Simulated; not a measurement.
# V3Sn: a trial structure relaxed, part 2 of 3

Where does V3Sn go from the start given, structure reported for this formula (P6_3/mmc, No. 194)?

DFT PBE, scalar-relativistic, plane waves, PAW.

### Step 3. Rough relaxation on the coarse mesh

input.yaml

```yaml
crystal:
  lattice:
    - [5.6940005849, 0.0, 0.0]
    - [-2.8470002925, 4.9311491557, 0.0]
    - [0.0, 0.0, 4.555]
  atoms:
    - { symbol: V, position: [0.833, 0.666, 0.25] }
    - { symbol: V, position: [0.167, 0.833, 0.75] }
    - { symbol: V, position: [0.334, 0.167, 0.25] }
    - { symbol: V, position: [0.167, 0.334, 0.75] }
    - { symbol: V, position: [0.833, 0.167, 0.25] }
    - { symbol: V, position: [0.666, 0.833, 0.75] }
    - { symbol: Sn, position: [0.3333333333, 0.6666666667, 0.25] }
    - { symbol: Sn, position: [0.6666666667, 0.3333333333, 0.75] }
basis:
  ecutwfc: 420
kpoints:
  mp_grid: { grid: [6, 6, 4] }
hamiltonian:
  xc: pbe
scf:
  occupations: { method: gaussian, width: 0.1 }
  lower_state_search: "off"
output:
  forces: true
  stress: true
  eigenvalues: true
relax:
  adjacent_minimum: "off"
  f_tol: 0.04
  max_steps: 70
  cell: { stress_tol: 0.4 }
```

Launch:

```bash
$ dft run input.yaml --threads 1 --pin off --max-ram 2560MiB --backend cpu --events-out ev --progress --plain --runs-dir out
```

The program printed:

```text
Warning: RAYON_NUM_THREADS=1 ignored (pool sized by the plan → 1); use --threads N
Engine: dft, aarch64-unknown-linux-gnu
Pseudopotentials: kind: paw
Pseudopotential: V, paw, valence charge 13, recommended cutoff 420 eV (normal), V.paw
Pseudopotential: Sn, paw, valence charge 14, recommended cutoff 420 eV (normal), Sn.paw
Functional definition: PBE
  parameter kappa = 0.804
  parameter beta = 0.06672455060314922
  exchange = pbe_x(kappa = kappa, mu = beta*pi^2/3)
  correlation = pbe_c(beta = beta)
Crystal: 8 atoms, lattice volume = 127.895 Å³
Basis set: ecut = 420 eV, 2535 PW (Γ), exchange–correlation on 80×80×64 points (8 copies of the dense FFT grid, shifted against one another)
Bands: 64, of which v1, the nominal top of the filled ones, is band 53 counted from 1 (52 counted from 0)
Symmetry: 24 space group operations
Space group: P63/mmc (ITA 194), of the structure as read, at distance tolerance 5.0e-5 Å
k-points: 21 of 144
Non-local potential: V, projectors of the file, l = 0: 3, l = 1: 2, l = 2: 3, l = 3: 1
Non-local potential: Sn, projectors of the file, l = 0: 2, l = 1: 2, l = 2: 2, l = 3: 2
PAW form: soft (Blöchl's): semilocal exchange-correlation on the pseudo side does not see the compensation charge
PAW one-centre angular grid: V, 590 points (default); XC on 64 Gauss nodes
PAW one-centre angular grid: Sn, 590 points (default); XC on 64 Gauss nodes
Initial density: superposition of atomic densities (neutral atoms: chi_scale 0, normalization atom), corrected by the library's trained network
Initial wavefunctions: pseudopotential atomic-orbital guess
Functional: x = pbe(κ = 0.804, μ = 0.2195149727645171), c = pbe(β = 0.06672455060314922)
SCF iter   1: F=—  HF=-29522.266268 eV  |F-HF|=—  |Δ(HF+E_count)|=         —  Δρ=3.85e-3  dr2=1.06e-2  ethr=1.77e-3  ⟨swp⟩=6.0  Hψ=4653  notcnv=0
preconditioner: auto → Kerker (q_TF=auto, 2.644 Å⁻¹)  [metal: Δε(μ)=0.020 eV  Ē_g=9.842 eV  σ=0.100 eV  W_gap=0.11  n_scr=44 (ndim 8)  ℏωp=25.0 eV  f_vac=0.000  D(μ)=12.66/eV (n_scr^D=150)]
SCF iter   2: F=—  HF=-29522.267547 eV  |F-HF|=—  |Δ(HF+E_count)|=   1.28e-3  Δρ=1.68e-3  dr2=1.60e-3  ethr=9.98e-6  ⟨swp⟩=2.0  Hψ=1965  notcnv=0
SCF iter   3: F=—  HF=-29522.267985 eV  |F-HF|=—  |Δ(HF+E_count)|=   4.38e-4  Δρ=7.33e-4  dr2=4.34e-4  ethr=1.51e-6  ⟨swp⟩=2.5  Hψ=1597  notcnv=0
SCF iter   4: F=—  HF=-29522.268018 eV  |F-HF|=—  |Δ(HF+E_count)|=   3.34e-5  Δρ=1.67e-4  dr2=3.66e-5  ethr=4.09e-7  ⟨swp⟩=2.0  Hψ=1531  notcnv=0
SCF iter   5: F=—  HF=-29522.268078 eV  |F-HF|=—  |Δ(HF+E_count)|=   5.95e-5  Δρ=4.29e-5  dr2=2.09e-6  ethr=3.45e-8  ⟨swp⟩=2.0  Hψ=1508  notcnv=0
SCF iter   6: F=-29522.268078 eV  HF=-29522.268078 eV  |F-HF|=3.66e-8  |Δ(HF+E_count)|=   1.19e-7  Δρ=1.03e-5  dr2=8.82e-8  ethr=9.43e-11  ⟨swp⟩=8.0  Hψ=5731  notcnv=0
SCF 1 converged in 6 iterations: F = -29522.268078 eV  dr2 = 8.82e-8
relax step   1: F+E_penalty+E_count = -29522.26807798 eV  Δ(F+E_penalty+E_count) = +0.000e0 eV  max|allowed force component| = 1.278e0 eV/Å  Δτ_max = 0.0000 Å  P = -5.427 GPa  Ω = 127.895 Å³  (6 SCF iters, dr2 threshold 1.00e-7 eV, accepted)
Crystal: 8 atoms, lattice volume = 117.404 Å³
Basis set: ecut = 420 eV, 2301 PW (Γ), exchange–correlation on 80×80×64 points (8 copies of the dense FFT grid, shifted against one another)
Initial density: handed on by an earlier stage of this run
Initial wavefunctions: those handed on with the density
SCF iter   1: F=—  HF=-29523.961652 eV  |F-HF|=—  |Δ(HF+E_count)|=         —  Δρ=4.03e-2  dr2=5.20e0  ethr=3.10e-3  ⟨swp⟩=10.2  Hψ=5433  notcnv=0
preconditioner: auto → Kerker (q_TF=auto, 2.682 Å⁻¹)  [metal: Δε(μ)=0.020 eV  Ē_g=9.966 eV  σ=0.100 eV  W_gap=0.11  n_scr=32 (ndim 8)  ℏωp=26.1 eV  f_vac=0.000  D(μ)=11.70/eV (n_scr^D=150)]
SCF iter   2: F=—  HF=-29523.287552 eV  |F-HF|=—  |Δ(HF+E_count)|=   6.74e-1  Δρ=2.44e-2  dr2=2.21e0  ethr=3.10e-3  ⟨swp⟩=2.0  Hψ=1707  notcnv=0  defer=72
SCF iter   3: F=—  HF=-29522.793078 eV  |F-HF|=—  |Δ(HF+E_count)|=   4.94e-1  Δρ=3.19e-3  dr2=1.02e-2  ethr=2.08e-3  ⟨swp⟩=2.0  Hψ=1805  notcnv=0  defer=72
SCF iter   4: F=—  HF=-29522.792828 eV  |F-HF|=—  |Δ(HF+E_count)|=   2.49e-4  Δρ=1.69e-3  dr2=2.20e-3  ethr=9.62e-6  ⟨swp⟩=3.1  Hψ=2888  notcnv=0  defer=66
SCF iter   5: F=—  HF=-29522.792746 eV  |F-HF|=—  |Δ(HF+E_count)|=   8.19e-5  Δρ=5.72e-4  dr2=3.27e-4  ethr=2.08e-6  ⟨swp⟩=2.2  Hψ=1763  notcnv=0  defer=66
SCF iter   6: F=—  HF=-29522.792738 eV  |F-HF|=—  |Δ(HF+E_count)|=   8.21e-6  Δρ=1.65e-4  dr2=5.73e-5  ethr=3.09e-7  ⟨swp⟩=2.7  Hψ=2299  notcnv=0  defer=66
SCF iter   7: F=—  HF=-29522.792728 eV  |F-HF|=—  |Δ(HF+E_count)|=   1.03e-5  Δρ=3.74e-5  dr2=1.45e-6  ethr=5.41e-8  ⟨swp⟩=2.0  Hψ=1668  notcnv=0  defer=66
SCF iter   8: F=-29522.792728 eV  HF=-29522.792728 eV  |F-HF|=3.80e-8  |Δ(HF+E_count)|=   2.59e-7  Δρ=7.75e-6  dr2=6.87e-8  ethr=7.55e-10  ⟨swp⟩=10.8  Hψ=5400  notcnv=0
SCF 2 converged in 8 iterations: F = -29522.792728 eV  dr2 = 6.87e-8
relax step   2: F+E_penalty+E_count = -29522.79272760 eV  Δ(F+E_penalty+E_count) = -5.246e-1 eV  max|allowed force component| = 1.740e-1 eV/Å  Δτ_max = 0.1597 Å  P = +10.609 GPa  Ω = 117.404 Å³  energy of the carried Pulay correction = +5.407e-3 eV  (8 SCF iters, dr2 threshold 8.00e-7 eV, accepted)
Crystal: 8 atoms, lattice volume = 126.897 Å³
Basis set: ecut = 420 eV, 2451 PW (Γ), exchange–correlation on 80×80×64 points (8 copies of the dense FFT grid, shifted against one another)
iter 1 solved again at ethr=8.85e-5 eV; its pass at ethr=3.10e-3 eV (dr2=9.38e-2 eV) is discarded
SCF iter   1: F=—  HF=-29523.098139 eV  |F-HF|=—  |Δ(HF+E_count)|=         —  Δρ=7.34e-3  dr2=1.00e-1  ethr=8.85e-5  ⟨swp⟩=1.1  Hψ=6400  notcnv=0
preconditioner: auto → Kerker (q_TF=auto, 2.648 Å⁻¹)  [metal: Δε(μ)=0.054 eV  Ē_g=10.213 eV  σ=0.100 eV  W_gap=0.29  n_scr=44 (ndim 8)  ℏωp=25.1 eV  f_vac=0.000  D(μ)=10.33/eV (n_scr^D=130)]
SCF iter   2: F=—  HF=-29523.083885 eV  |F-HF|=—  |Δ(HF+E_count)|=   1.43e-2  Δρ=4.33e-3  dr2=4.27e-2  ethr=8.85e-5  ⟨swp⟩=1.1  Hψ=1346  notcnv=0
SCF iter   3: F=—  HF=-29523.073355 eV  |F-HF|=—  |Δ(HF+E_count)|=   1.05e-2  Δρ=6.96e-4  dr2=1.13e-3  ethr=4.02e-5  ⟨swp⟩=2.0  Hψ=1732  notcnv=0
SCF iter   4: F=—  HF=-29523.073039 eV  |F-HF|=—  |Δ(HF+E_count)|=   3.16e-4  Δρ=2.12e-4  dr2=4.95e-5  ethr=1.07e-6  ⟨swp⟩=2.3  Hψ=1926  notcnv=0
SCF iter   5: F=—  HF=-29523.073128 eV  |F-HF|=—  |Δ(HF+E_count)|=   8.86e-5  Δρ=4.31e-5  dr2=2.88e-6  ethr=4.67e-8  ⟨swp⟩=2.0  Hψ=1725  notcnv=0
SCF iter   6: F=—  HF=-29523.073127 eV  |F-HF|=—  |Δ(HF+E_count)|=   3.66e-7  Δρ=2.83e-5  dr2=8.08e-7  ethr=7.55e-10  ⟨swp⟩=7.7  Hψ=5427  notcnv=0
SCF iter   7: F=-29523.073127 eV  HF=-29523.073127 eV  |F-HF|=5.46e-8  |Δ(HF+E_count)|=   1.17e-7  Δρ=6.40e-6  dr2=6.89e-8  ethr=7.55e-10  ⟨swp⟩=5.0  Hψ=4558  notcnv=0
SCF 3 converged in 7 iterations: F = -29523.073127 eV  dr2 = 6.89e-8
relax step   3: F+E_penalty+E_count = -29523.07312722 eV  Δ(F+E_penalty+E_count) = -2.804e-1 eV  max|allowed force component| = 7.780e-2 eV/Å  Δτ_max = 0.0168 Å  P = -2.071 GPa  Ω = 126.897 Å³  energy of the carried Pulay correction = +4.953e-4 eV  (7 SCF iters, dr2 threshold 8.00e-7 eV, accepted)
Crystal: 8 atoms, lattice volume = 125.356 Å³
Basis set: ecut = 420 eV, 2427 PW (Γ), exchange–correlation on 80×80×64 points (8 copies of the dense FFT grid, shifted against one another)
iter 1 solved again at ethr=2.03e-5 eV; its pass at ethr=3.10e-3 eV (dr2=2.15e-2 eV) is discarded
SCF iter   1: F=—  HF=-29523.091544 eV  |F-HF|=—  |Δ(HF+E_count)|=         —  Δρ=2.51e-3  dr2=2.24e-2  ethr=2.03e-5  ⟨swp⟩=1.2  Hψ=6148  notcnv=0
preconditioner: auto → Kerker (q_TF=auto, 2.653 Å⁻¹)  [metal: Δε(μ)=0.023 eV  Ē_g=10.099 eV  σ=0.100 eV  W_gap=0.13  n_scr=44 (ndim 8)  ℏωp=25.3 eV  f_vac=0.000  D(μ)=10.24/eV (n_scr^D=130)]
SCF iter   2: F=—  HF=-29523.088751 eV  |F-HF|=—  |Δ(HF+E_count)|=   2.79e-3  Δρ=1.42e-3  dr2=9.05e-3  ethr=2.03e-5  ⟨swp⟩=1.1  Hψ=1346  notcnv=0
SCF iter   3: F=—  HF=-29523.086806 eV  |F-HF|=—  |Δ(HF+E_count)|=   1.94e-3  Δρ=2.53e-4  dr2=2.16e-4  ethr=8.54e-6  ⟨swp⟩=2.0  Hψ=1717  notcnv=0
SCF iter   4: F=—  HF=-29523.086791 eV  |F-HF|=—  |Δ(HF+E_count)|=   1.47e-5  Δρ=1.19e-4  dr2=1.08e-5  ethr=2.04e-7  ⟨swp⟩=2.0  Hψ=1750  notcnv=0
SCF iter   5: F=—  HF=-29523.086791 eV  |F-HF|=—  |Δ(HF+E_count)|=   5.03e-7  Δρ=3.06e-5  dr2=1.00e-6  ethr=1.02e-8  ⟨swp⟩=2.6  Hψ=2392  notcnv=0
SCF iter   6: F=-29523.086790 eV  HF=-29523.086790 eV  |F-HF|=2.01e-8  |Δ(HF+E_count)|=   2.10e-7  Δρ=8.19e-6  dr2=8.36e-8  ethr=7.55e-10  ⟨swp⟩=6.1  Hψ=4886  notcnv=0
SCF 4 converged in 6 iterations: F = -29523.086790 eV  dr2 = 8.36e-8
relax step   4: F+E_penalty+E_count = -29523.08679043 eV  Δ(F+E_penalty+E_count) = -1.366e-2 eV  max|allowed force component| = 2.984e-2 eV/Å  Δτ_max = 0.0055 Å  P = -0.007 GPa  Ω = 125.356 Å³  energy of the carried Pulay correction = +1.268e-3 eV  (6 SCF iters, dr2 threshold 8.00e-7 eV, accepted)
Initial wavefunctions: pseudopotential atomic-orbital guess (no wavefunctions were taken with the density)
iter 1 solved again at ethr=2.30e-7 eV; its pass at ethr=3.10e-3 eV (dr2=2.44e-4 eV) is discarded
SCF iter   1: F=—  HF=-29523.085542 eV  |F-HF|=—  |Δ(HF+E_count)|=         —  Δρ=3.79e-5  dr2=3.15e-7  ethr=2.30e-7  ⟨swp⟩=3.2  Hψ=7840  notcnv=0
preconditioner: auto → Kerker (q_TF=auto, 2.653 Å⁻¹)  [metal: Δε(μ)=0.041 eV  Ē_g=10.130 eV  σ=0.100 eV  W_gap=0.23  n_scr=44 (ndim 8)  ℏωp=25.3 eV  f_vac=0.000  D(μ)=10.02/eV (n_scr^D=130)]
SCF iter   2: F=—  HF=-29523.085576 eV  |F-HF|=—  |Δ(HF+E_count)|=   3.39e-5  Δρ=2.01e-5  dr2=1.11e-7  ethr=2.97e-10  ⟨swp⟩=2.3  Hψ=2378  notcnv=0
SCF iter   3: F=—  HF=-29523.085576 eV  |F-HF|=—  |Δ(HF+E_count)|=   8.65e-8  Δρ=5.39e-6  dr2=1.30e-8  ethr=1.05e-10  ⟨swp⟩=2.0  Hψ=1687  notcnv=0
iter 4 did not close the SCF: its close was put off for the readings that it lacked (scf_convergence_deferred on its scf_iter line)
SCF iter   4: F=-29523.085576 eV  HF=-29523.085576 eV  |F-HF|=7.35e-10  |Δ(HF+E_count)|=   4.15e-9  Δρ=1.02e-6  dr2=1.78e-9  ethr=1.23e-11  ⟨swp⟩=2.0  Hψ=1744  notcnv=0
iter 5 did not close the SCF: its close was put off for the readings that it lacked (scf_convergence_deferred on its scf_iter line)
SCF iter   5: F=-29523.085576 eV  HF=-29523.085576 eV  |F-HF|=1.82e-10  |Δ(HF+E_count)|=  1.31e-10  Δρ=3.32e-7  dr2=2.17e-10  ethr=1.68e-12  ⟨swp⟩=2.0  Hψ=1579  notcnv=0
SCF iter   6: F=-29523.085576 eV  HF=-29523.085576 eV  |F-HF|=3.64e-12  |Δ(HF+E_count)|=  4.37e-11  Δρ=1.18e-7  dr2=1.35e-11  ethr=1.00e-12  ⟨swp⟩=2.6  Hψ=3270  notcnv=0
SCF 5 converged in 6 iterations: F = -29523.085576 eV  dr2 = 1.35e-11
relax step   5: F+E_penalty+E_count = -29523.08557629 eV  Δ(F+E_penalty+E_count) = +1.214e-3 eV  max|allowed force component| = 2.997e-2 eV/Å  Δτ_max = 0.0000 Å  P = -0.009 GPa  Ω = 125.356 Å³  stress off target by 1.83e-1 GPa  SCF on the basis re-selected at this cell (its energy is not comparable with the rows above)  (6 SCF iters)
basis re-selected at this cell: Δ(F+E_penalty+E_count) = +1.214e-3 eV, ΔP = -0.003 GPa vs the last step (what re-selecting the basis moved, of the pressure what is left beyond the Pulay correction that the steps carried, after the strain that the cell walked since its last selection, with what the two solves' SCF thresholds leave and, on support functions, any second-order correction that the steps lacked; it is no measure of the basis error at this ecutwfc). This SCF's stress stands 1.83e-1 GPa from its target on what of the cell is left free (relax.cell.stress_tol is 4.00e-1 GPa) and its largest allowed force component is 3.00e-2 eV/Å (relax.f_tol is 4.00e-2 eV/Å): within both
SCF converged after 6 iterations
Free energy (F): -29523.085576 eV
Harris-Foulkes:  -29523.085576 eV  (|F-HF|=3.64e-12)
Internal energy: -29523.035473 eV  (E = F + TS)
E sigma→0 (E₀):  -29523.060525 eV
Entropy (-TS):   -0.050103 eV (-6.263 meV/atom)
Fermi energy:    15.726631 eV
--- Per-component energies (eV) ---
  E_band       = -970.988314
  E_kinetic    = 2396.160516
  E_local      = -7153.529024  (includes V_loc(G=0)·N_el)
  E_nonlocal   = -331.182731
  E_hartree    = 3608.101107
  E_xc         = -1547.149061
  E_vxc        = -1184.421149  (∫ρ·V_xc dr)
  E_paw        = -14959.778851  (= ΣΔE_a)
  E_vpaw       = -1914.220016  (= ΣTr[D̂ρ^β])
  E_aug_tail   = 0.001615  (compensation charges beyond the density's cutoff)
  E_ewald      = -11535.659043
  E_smearing   = -0.050103  (= −TS)
  E_closure    = -0.000000  (closes the sum)
  Σ components = -29523.085576   (vs F -29523.085576, Δ=0.00e0)
--- Forces (eV/Å), atoms counted from 1 ---
  atom   1  V      0.00000000    -0.02997137     0.00000000
  atom   2  V      0.02595597    -0.01498568     0.00000000
  atom   3  V      0.02595597     0.01498568     0.00000000
  atom   4  V     -0.00000000     0.02997137     0.00000000
  atom   5  V     -0.02595597     0.01498568     0.00000000
  atom   6  V     -0.02595597    -0.01498568     0.00000000
  atom   7  Sn    -0.00000000     0.00000000     0.00000000
  atom   8  Sn     0.00000000    -0.00000000     0.00000000
  max |Σ_I F_I| component: 2.31e-17 eV/Å
--- Stress (GPa, compression-positive) ---
       -0.105316      -0.000000       0.000000
       -0.000000      -0.105316       0.000000
        0.000000       0.000000       0.182782
  P = ⅓ Tr σ = -0.0093 GPa (-0.093 kbar)
--- Band table (eV; the first three rows and the last of 21) ---
  k-point 0: bands = ["-48.2261", "-48.1120", "-48.1041", "-48.1041", "-48.0484", "-48.0484", "-22.3401", "-22.3122", "-22.2094", "-22.1966", "-22.1966", "-22.1463", "-22.1463", "-22.0798", "-22.0798", "-21.9725", "-21.8078", "-21.7871", "-21.7871", "-21.7139", "-21.7139", "-21.7054", "-21.6999", "-21.6999", "-5.2285", "-5.2285", "-5.2203", "-5.2183", "-5.2183", "-5.2100", "-5.2100", "-5.2037", "-5.1763", "-5.1763", "5.8264", "8.4492", "12.4281", "12.4281", "12.4296", "12.9273", "12.9273", "13.0361", "13.4855", "14.0046", "14.0046", "14.3967", "14.4609", "14.4609", "14.5569", "14.8400", "15.6493", "15.6669", "15.6669", "15.8053", "15.8053", "17.0760", "17.0760", "17.1650", "17.1650", "17.3451", "17.3451", "17.4763", "17.6249", "17.7105"]
  k-point 1: bands = ["-48.2095", "-48.1289", "-48.0960", "-48.0960", "-48.0566", "-48.0566", "-22.3326", "-22.3070", "-22.2578", "-22.2578", "-22.1951", "-22.1951", "-22.1466", "-21.9661", "-21.9661", "-21.9487", "-21.8322", "-21.7879", "-21.7879", "-21.7844", "-21.7115", "-21.7115", "-21.7033", "-21.7033", "-5.2296", "-5.2296", "-5.2278", "-5.2278", "-5.2140", "-5.2021", "-5.1982", "-5.1982", "-5.1796", "-5.1796", "6.2487", "8.1831", "12.1118", "12.2680", "12.6095", "12.6095", "13.2572", "13.2649", "13.2649", "14.1360", "14.1360", "14.2108", "14.2108", "14.4686", "14.7413", "15.3724", "15.3724", "15.5379", "15.5379", "15.6576", "15.9989", "16.9900", "16.9900", "17.0208", "17.0208", "17.0338", "17.4234", "17.4234", "17.5203", "17.6845"]
  k-point 2: bands = ["-48.1693", "-48.1693", "-48.0763", "-48.0763", "-48.0763", "-48.0763", "-22.3164", "-22.3164", "-22.2631", "-22.2631", "-22.2631", "-22.2631", "-21.9706", "-21.9706", "-21.8907", "-21.8907", "-21.8375", "-21.8375", "-21.8375", "-21.8375", "-21.7093", "-21.7093", "-21.7093", "-21.7093", "-5.2315", "-5.2315", "-5.2315", "-5.2315", "-5.2041", "-5.2041", "-5.1871", "-5.1871", "-5.1871", "-5.1871", "7.2862", "7.2862", "11.6046", "11.6046", "13.1567", "13.1567", "13.1567", "13.1567", "14.2489", "14.2489", "14.3799", "14.3799", "14.3799", "14.3799", "14.8905", "14.8905", "14.8905", "14.8905", "15.0946", "15.0946", "16.9459", "16.9459", "16.9790", "16.9790", "16.9790", "16.9790", "17.2450", "17.2450", "17.7145", "17.7145"]
  k-point 20: bands = ["-48.1629", "-48.1629", "-48.0827", "-48.0827", "-48.0763", "-48.0763", "-22.2679", "-22.2679", "-22.2524", "-22.2524", "-22.2422", "-22.2422", "-21.9552", "-21.9552", "-21.9146", "-21.9146", "-21.8379", "-21.8379", "-21.8356", "-21.8356", "-21.7689", "-21.7689", "-21.7311", "-21.7311", "-5.2200", "-5.2200", "-5.2116", "-5.2116", "-5.2000", "-5.2000", "-5.1933", "-5.1933", "-5.1905", "-5.1905", "7.9554", "7.9554", "10.8582", "10.8582", "11.9162", "11.9162", "13.1046", "13.1046", "13.8370", "13.8370", "14.2760", "14.2760", "14.7047", "14.7047", "14.9629", "14.9629", "15.1960", "15.1960", "15.9091", "15.9091", "15.9296", "15.9296", "17.2838", "17.2838", "17.2927", "17.2927", "17.4769", "17.4769", "17.5671", "17.5671"]
--- Relaxed structure (4 steps of the walk, 4 accepted, 1 SCFs on fresh bases) ---
  F+E_penalty+E_count = -29523.08557629 eV   max|allowed force component| = 2.997e-2 eV/Å   (the final SCF, on the basis selected at the relaxed cell)
  cell:  # Å, volume = 125.3559 Å³
    - [5.655592069580774, 2.867281071083598e-11, 0.0]
    - [-2.8277960348152185, 4.897886405684424, 0.0]
    - [0.0, 0.0, 4.525412232115004]
  atoms:
    - { symbol: V, position: [0.8514541898379482, 0.7029083796758967, 0.24999999999999997] }
    - { symbol: V, position: [0.14854581016205148, 0.8514541898379482, 0.7499999999999999] }
    - { symbol: V, position: [0.2970916203241032, 0.1485458101620516, 0.24999999999999997] }
    - { symbol: V, position: [0.14854581016205157, 0.29709162032410313, 0.7499999999999999] }
    - { symbol: V, position: [0.8514541898379483, 0.1485458101620516, 0.24999999999999997] }
    - { symbol: V, position: [0.7029083796758966, 0.851454189837948, 0.7499999999999999] }
    - { symbol: Sn, position: [0.33333333333333326, 0.6666666666666666, 0.24999999999999997] }
    - { symbol: Sn, position: [0.6666666666666666, 0.33333333333333326, 0.7499999999999999] }
```

It took 64 s on 1 thread of Arm Neoverse V2, shared host; peak memory 0.48 GiB.

Step by step:

```csv
step,E - E(step 1) (eV/cell),largest force component (eV/Å),pressure (GPa),volume (Å³)
1,0.0000,1.2782,-5.43,127.90
2,-0.5246,0.1740,10.61,117.40
3,-0.8050,0.0778,-2.07,126.90
4,-0.8187,0.0298,-0.01,125.36
5,-0.8175,0.0300,-0.01,125.36
```

Step 1 is the start. Step 5 repeats the geometry before it on a plane-wave basis chosen anew for that cell, so its energy need not be comparable with the rows above.

|  | before | after | change |
| --- | --- | --- | --- |
| a (Å) | 5.694 | 5.656 | -0.7 % |
| b (Å) | 5.694 | 5.656 | -0.7 % |
| c (Å) | 4.555 | 4.525 | -0.6 % |
| volume (Å³/atom) | 15.99 | 15.67 | -2.0 % |
| shortest distance (Å) | 2.807 | 2.520 | -10.2 % |
| space group (0.01 Å) | P6_3/mmc | P6_3/mmc | same |

The run keeps the 24 symmetry operations of the start, so it could not have lowered the symmetry.

[end of part 2 of 3]
